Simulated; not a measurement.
# HF on a Si(100) slab cut from the Fd-3m phase: a line through a two-coordinate scan, part 2 of 2

How does the energy of HF on a Si(100) slab cut from the Fd-3m phase (16 atoms of substrate and one adsorbate in a 2 × 2 cell) vary with distance F17-H18, at height of the HF axis above the plane of Si13 = 1.44 Å?

DFT PBE, scalar-relativistic, plane waves, PAW. Earlier steps stand in the parts before.

**5. Point (1.361 Å, 1.44 Å)**

File input.yaml:

```yaml
crystal:
  lattice:
    - [7.7350714036, 0.0, 0.0]
    - [0.0, 7.7350714036, 0.0]
    - [0.0, 0.0, 22.1115149105]
  atoms:
    - { symbol: Si, position: [0.0, 0.25, 0.1809012189] }
    - { symbol: Si, position: [0.0, 0.75, 0.1809012189] }
    - { symbol: Si, position: [0.5, 0.25, 0.1809012189] }
    - { symbol: Si, position: [0.5, 0.75, 0.1809012189] }
    - { symbol: Si, position: [0.0, 0.0, 0.2427414125] }
    - { symbol: Si, position: [0.0, 0.5, 0.2427414125] }
    - { symbol: Si, position: [0.5, 0.0, 0.2427414125] }
    - { symbol: Si, position: [0.5, 0.5, 0.2427414125] }
    - { symbol: Si, position: [0.25, 0.0, 0.3061985321] }
    - { symbol: Si, position: [0.25, 0.5, 0.3061985321] }
    - { symbol: Si, position: [0.75, 0.0, 0.3061985321] }
    - { symbol: Si, position: [0.75, 0.5, 0.3061985321] }
    - { symbol: Si, position: [0.25, 0.25, 0.3668457337] }
    - { symbol: Si, position: [0.25, 0.75, 0.3668457337] }
    - { symbol: Si, position: [0.75, 0.25, 0.3668457337] }
    - { symbol: Si, position: [0.75, 0.75, 0.3668457337] }
    - { symbol: F, position: [0.162024083, 0.25, 0.4319701725] }
    - { symbol: H, position: [0.337975917, 0.25, 0.4319701725] }
basis:
  ecutwfc: 420
kpoints:
  mp_grid: { grid: [4, 4, 1] }
hamiltonian:
  xc: pbe
  pseudopotentials: { kind: paw, paw: { folder: soft_1 } }
scf:
  occupations: { method: gaussian, width: 0.05 }
output:
  forces: true
  eigenvalues: true
efield:
  axis: 3
  dipole_correction: true
  ramp_width: 0.04
```

Run with:

```sh
$ dft run input.yaml --threads 1 --pin off --max-ram 3072MiB --backend cpu --events-out ev --progress --plain --runs-dir out
```

The program printed, cut to the lines that bear on the results:

```text
Warning: RAYON_NUM_THREADS=1 ignored (pool sized by the plan → 1); use --threads N
[...]
Pseudopotentials: kind: paw
Pseudopotential: Si, paw, valence charge 4, recommended cutoff 420 eV (normal), <dir>
Pseudopotential: F, paw, valence charge 7, recommended cutoff 420 eV (normal), <dir>
Pseudopotential: H, paw, valence charge 1, recommended cutoff 420 eV (normal), <dir>
Functional definition: PBE
[...]
Crystal: 18 atoms, lattice volume = 1322.961 Å³
Basis set: ecut = 420 eV, 25797 PW (Γ), exchange–correlation on 108×108×300 points (8 copies of the dense FFT grid, shifted against one another)
Bands: 54, of which v1, the nominal top of the filled ones, is band 36 counted from 1 (35 counted from 0)
Symmetry: 2 space group operations
Space group: Pm (ITA 6), of the structure as read, at distance tolerance 1.1e-4 Å
k-points: 9 of 16 (time reversal used)
[...]
SCF converged after 11 iterations
Free energy (F): -10981.955460 eV
[...]
E sigma→0 (E₀):  -10981.949755 eV
Entropy (-TS):   -0.011409 eV (-0.634 meV/atom)
Fermi energy:    -2.380014 eV
Dipole field:    D = 0.006440 V/Å  (p = 0.047083 e·Å, saw-weighted, corrected)
Work function:   Φ+ = 5.1836 eV   Φ− = 5.3260 eV
Levels:          The Fermi level and band energies are counted from a zero that moves with the ramp; work functions are not
[...]
--- Forces (eV/Å), atoms counted from 1 ---
  atom   1  Si     0.12678945     0.00000000     0.26408715
  atom   2  Si    -0.19778645     0.00000000     0.08453424
  atom   3  Si    -0.13383988     0.00000000     0.22307738
  atom   4  Si     0.21850485     0.00000000     0.03719726
  atom   5  Si     0.00505497    -0.14704896    -0.18511078
  atom   6  Si     0.00505497     0.14704896    -0.18511078
  atom   7  Si    -0.11214798    -0.03077331    -0.09984265
  atom   8  Si    -0.11214798     0.03077331    -0.09984265
[...]
--- Band table (eV; the first three rows and the last of 9) ---
[...]
```

Run time: 65 s. Hardware: 1 thread of Arm Neoverse V2, shared host; peak memory 1.1 GiB.

From the log: work function 5.18 eV (top face), 5.33 eV (bottom face); dipole along +c 0.047 e·Å per cell.

**6. Grid point (1.675 Å, 1.44 Å)**

input.yaml, as its differences from that of step 5:

```diff
@@ -22,4 +22,4 @@
     - { symbol: Si, position: [0.75, 0.75, 0.3668457337] }
-    - { symbol: F, position: [0.162024083, 0.25, 0.4319701725] }
-    - { symbol: H, position: [0.337975917, 0.25, 0.4319701725] }
+    - { symbol: F, position: [0.1417269206, 0.25, 0.4319701725] }
+    - { symbol: H, position: [0.3582730794, 0.25, 0.4319701725] }
 basis:
```

Run with:

```sh
$ dft run input.yaml --threads 1 --pin off --max-ram 3072MiB --backend cpu --events-out ev --progress --plain --runs-dir out
```

The program printed, cut to the lines that bear on the results:

```text
Warning: RAYON_NUM_THREADS=1 ignored (pool sized by the plan → 1); use --threads N
[...]
[... 5 set-up lines as earlier in the session ...]
[...]
Crystal: 18 atoms, lattice volume = 1322.961 Å³
Basis set: ecut = 420 eV, 25797 PW (Γ), exchange–correlation on 108×108×300 points (8 copies of the dense FFT grid, shifted against one another)
Bands: 54, of which v1, the nominal top of the filled ones, is band 36 counted from 1 (35 counted from 0)
[... 2 set-up lines as earlier in the session ...]
k-points: 9 of 16 (time reversal used)
[...]
SCF converged after 11 iterations
Free energy (F): -10983.060359 eV
[...]
E sigma→0 (E₀):  -10983.054279 eV
Entropy (-TS):   -0.012159 eV (-0.676 meV/atom)
Fermi energy:    -2.497660 eV
Dipole field:    D = -0.007415 V/Å  (p = -0.054212 e·Å, saw-weighted, corrected)
Work function:   Φ+ = 5.4889 eV   Φ− = 5.3249 eV
Levels:          The Fermi level and band energies are counted from a zero that moves with the ramp; work functions are not
[...]
--- Forces (eV/Å), atoms counted from 1 ---
  atom   1  Si     0.14326157     0.00000000     0.26509629
  atom   2  Si    -0.23387208     0.00000000     0.05350175
  atom   3  Si    -0.14450569     0.00000000     0.22781641
  atom   4  Si     0.23739642     0.00000000     0.02026162
  atom   5  Si     0.03335030    -0.13499174    -0.15429738
  atom   6  Si     0.03335030     0.13499174    -0.15429738
  atom   7  Si    -0.09671204    -0.04486197    -0.09742198
  atom   8  Si    -0.09671204     0.04486197    -0.09742198
[...]
--- Band table (eV; the first three rows and the last of 9) ---
[...]
```

Wall time 66 s (1 thread of Arm Neoverse V2, shared host); peak memory 1.1 GiB.

This gives work function 5.49 eV (top face), 5.32 eV (bottom face); dipole along +c -0.054 e·Å per cell.

**7. The run at (2.029 Å, 1.44 Å)**

input.yaml, as its differences from that of step 6:

```diff
@@ -22,4 +22,4 @@
     - { symbol: Si, position: [0.75, 0.75, 0.3668457337] }
-    - { symbol: F, position: [0.1417269206, 0.25, 0.4319701725] }
-    - { symbol: H, position: [0.3582730794, 0.25, 0.4319701725] }
+    - { symbol: F, position: [0.1188441325, 0.25, 0.4319701725] }
+    - { symbol: H, position: [0.3811558675, 0.25, 0.4319701725] }
 basis:
```

Run with:

```sh
$ dft run input.yaml --threads 1 --pin off --max-ram 3072MiB --backend cpu --events-out ev --progress --plain --runs-dir out
```

The program printed, cut to the lines that bear on the results:

```text
[...]
SCF converged after 12 iterations
Free energy (F): -10983.533881 eV
[...]
E sigma→0 (E₀):  -10983.527743 eV
Entropy (-TS):   -0.012277 eV (-0.682 meV/atom)
Fermi energy:    -2.552690 eV
Dipole field:    D = -0.013765 V/Å  (p = -0.100640 e·Å, saw-weighted, corrected)
Work function:   Φ+ = 5.6339 eV   Φ− = 5.3295 eV
Levels:          The Fermi level and band energies are counted from a zero that moves with the ramp; work functions are not
[...]
--- Forces (eV/Å), atoms counted from 1 ---
  atom   1  Si     0.14967565     0.00000000     0.26128236
  atom   2  Si    -0.25263580     0.00000000     0.03269787
  atom   3  Si    -0.15033406     0.00000000     0.22629371
  atom   4  Si     0.25034557     0.00000000     0.00251384
  atom   5  Si     0.05443238    -0.11937667    -0.13656522
  atom   6  Si     0.05443238     0.11937667    -0.13656522
  atom   7  Si    -0.09104399    -0.04353590    -0.08431676
  atom   8  Si    -0.09104399     0.04353590    -0.08431676
[...]
--- Band table (eV; the first three rows and the last of 9) ---
[...]
```

Run time: 68 s. Hardware: 1 thread of Arm Neoverse V2, shared host; peak memory 1.1 GiB.

Read from this run: work function 5.63 eV (top face), 5.33 eV (bottom face); dipole along +c -0.101 e·Å per cell.

**8. The run at (2.415 Å, 1.44 Å)**

input.yaml, as its differences from that of step 7:

```diff
@@ -22,4 +22,4 @@
     - { symbol: Si, position: [0.75, 0.75, 0.3668457337] }
-    - { symbol: F, position: [0.1188441325, 0.25, 0.4319701725] }
-    - { symbol: H, position: [0.3811558675, 0.25, 0.4319701725] }
+    - { symbol: F, position: [0.0938928438, 0.25, 0.4319701725] }
+    - { symbol: H, position: [0.4061071562, 0.25, 0.4319701725] }
 basis:
```

Run with:

```sh
$ dft run input.yaml --threads 1 --pin off --max-ram 3072MiB --backend cpu --events-out ev --progress --plain --runs-dir out
```

The program printed, cut to the lines that bear on the results:

```text
[...]
SCF converged after 11 iterations
Free energy (F): -10983.387581 eV
[...]
E sigma→0 (E₀):  -10983.381476 eV
Entropy (-TS):   -0.012211 eV (-0.678 meV/atom)
Fermi energy:    -2.577158 eV
Dipole field:    D = -0.016380 V/Å  (p = -0.119754 e·Å, saw-weighted, corrected)
Work function:   Φ+ = 5.7004 eV   Φ− = 5.3382 eV
Levels:          The Fermi level and band energies are counted from a zero that moves with the ramp; work functions are not
[...]
--- Forces (eV/Å), atoms counted from 1 ---
  atom   1  Si     0.14560179     0.00000000     0.25412929
  atom   2  Si    -0.25944589     0.00000000     0.01642055
  atom   3  Si    -0.14729172     0.00000000     0.21700556
  atom   4  Si     0.25474081     0.00000000    -0.01775215
  atom   5  Si     0.07001091    -0.10278465    -0.12534330
  atom   6  Si     0.07001091     0.10278465    -0.12534330
  atom   7  Si    -0.09227176    -0.02825731    -0.06288005
  atom   8  Si    -0.09227176     0.02825731    -0.06288005
[...]
--- Band table (eV; the first three rows and the last of 9) ---
[...]
```

It took 67 s on 1 thread of Arm Neoverse V2, shared host; peak memory 1.1 GiB.

Read from this run: work function 5.70 eV (top face), 5.34 eV (bottom face); dipole along +c -0.120 e·Å per cell.

**9. The run at (2.830 Å, 1.44 Å)**

input.yaml, as its differences from that of step 8:

```diff
@@ -22,4 +22,4 @@
     - { symbol: Si, position: [0.75, 0.75, 0.3668457337] }
-    - { symbol: F, position: [0.0938928438, 0.25, 0.4319701725] }
-    - { symbol: H, position: [0.4061071562, 0.25, 0.4319701725] }
+    - { symbol: F, position: [0.0670669764, 0.25, 0.4319701725] }
+    - { symbol: H, position: [0.4329330236, 0.25, 0.4319701725] }
 basis:
```

Run with:

```sh
$ dft run input.yaml --threads 1 --pin off --max-ram 3072MiB --backend cpu --events-out ev --progress --plain --runs-dir out
```

The program printed, cut to the lines that bear on the results:

```text
[...]
SCF converged after 11 iterations
Free energy (F): -10982.847144 eV
[...]
E sigma→0 (E₀):  -10982.841165 eV
Entropy (-TS):   -0.011958 eV (-0.664 meV/atom)
Fermi energy:    -2.592419 eV
Dipole field:    D = -0.017757 V/Å  (p = -0.129823 e·Å, saw-weighted, corrected)
Work function:   Φ+ = 5.7418 eV   Φ− = 5.3491 eV
Levels:          The Fermi level and band energies are counted from a zero that moves with the ramp; work functions are not
[...]
--- Forces (eV/Å), atoms counted from 1 ---
  atom   1  Si     0.12816598     0.00000000     0.24065626
  atom   2  Si    -0.24573400     0.00000000     0.00183742
  atom   3  Si    -0.13104416     0.00000000     0.19632142
  atom   4  Si     0.23908544     0.00000000    -0.03888277
  atom   5  Si     0.07840771    -0.08101376    -0.11588227
  atom   6  Si     0.07840771     0.08101376    -0.11588227
  atom   7  Si    -0.09163322    -0.00142982    -0.03384699
  atom   8  Si    -0.09163322     0.00142982    -0.03384699
[...]
--- Band table (eV; the first three rows and the last of 9) ---
[...]
```

Wall time 65 s (1 thread of Arm Neoverse V2, shared host); peak memory 1.1 GiB.

Read from this run: work function 5.74 eV (top face), 5.35 eV (bottom face); dipole along +c -0.130 e·Å per cell.

**10. The line in numbers**

The summary covers parts 1 to 2.

```
distance F17-H18 (Å)  step  energy (eV)  slope (eV per Å)  work function of the top face (eV)  dipole moment (e·Å)
               0.830     –         5.25             −14.6                                4.23                 0.37
               0.930     3         4.13              −8.7                                4.40                 0.31
               1.099     4         2.96              −5.9                                4.73                 0.20
               1.361     5         1.58              −4.6                                5.18                 0.05
               1.675     6         0.47              −2.4                                5.49                −0.05
               2.029     7         0.00              −0.4                                5.63                −0.10
               2.415     8         0.15               1.0                                5.70                −0.12
               2.830     9         0.69               1.5                                5.74                −0.13
```

Energies count from the lowest point of the line. Rows without a step come from runs not printed here or follow by symmetry. Slopes come from the forces (and the stress, where the cell changes), not from differences of energies.

What this shows: The lowest point computed on the line is at 2.029 Å. The highest point computed, at 0.830 Å, lies 5.25 eV above the lowest. This is one cut through a surface in two coordinates; the map's lowest point lies off it. The runs have no spin polarisation; an open-shell atom or a torn bond's fragment regains its moment more than about 2.3 Å from its partners, so points where that holds lie too high, by up to some tenths of an eV; an intact closed-shell molecule is not affected. The final runs have no spin polarisation, so a magnetic state may lie lower.
